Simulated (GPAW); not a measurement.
Runs of GPAW 26.7.0 on IrRu. It takes space group P-6m2 (No. 187, hexagonal). Conventional cell: a = 2.725 Å, b = 2.725 Å, c = 4.331 Å, α = 90.00°, β = 90.00°, γ = 120.00°. Ir (site symmetry -6m2) is surrounded by 6 Ru at 2.68 Å and 6 Ir at 2.72 Å. Ru (site symmetry -6m2) is surrounded by 6 Ir at 2.68 Å and 6 Ru at 2.72 Å. The cell comes from a database or a generator and needn't be the stable form of this composition.

```csv
task,level,potentials or basis,k mesh,band path,band points,pressure (GPa),V0 of scaled cells (Å³/atom),B0 (GPa)
band structure,PBEsol,"PAW data sets generated in the run's folder for this functional, pw",9 × 9 × 5,"GMKGALHA,LM,KH",80,-6.5,-,-
equation of state,PBEsol,"PAW data sets generated in the run's folder for this functional, pw",9 × 9 × 5,-,-,-,(b),(a)
band structure,LDA,"the program's PAW data sets (release 1.2.1) made for this functional, pw",9 × 9 × 5,"GMKGALHA,LM,KH",80,-13.2,-,-
equation of state,PBEsol,"PAW data sets generated in the run's folder for this functional, pw",11 × 11 × 6,-,-,-,13.66,366
single point,LDA,"the program's PAW data sets (release 1.2.1) made for this functional, pw",11 × 11 × 6,-,-,-13.7,-,-
```

Alike in all rows: no spin polarisation; cell as given; cutoff (eV) 600; smearing fermi-dirac 0.05 eV.

Task: Estimate the missing entries.

Result: (a) 364; (b) 13.68.

Caveats: the cell was scaled at fixed shape and fractional positions, which overstates the stiffness of a crystal with free parameters, most of all of layers and chains (some runs).

Not every run made on this cell is shown here.

Wall-clock times with 2 atoms in the input: LDA single point, 25 s; LDA band structure, 33 s; PBEsol band structure, 37 s; PBEsol equation of state (2 runs), 3.1 to 4.8 min each. They ran on one thread of Arm Neoverse V2 or Intel Xeon at 2.5 GHz (Skylake/Cascade Lake). The times give a sense of scale, and aren't a controlled comparison. The hosts were shared, so the times are rough.
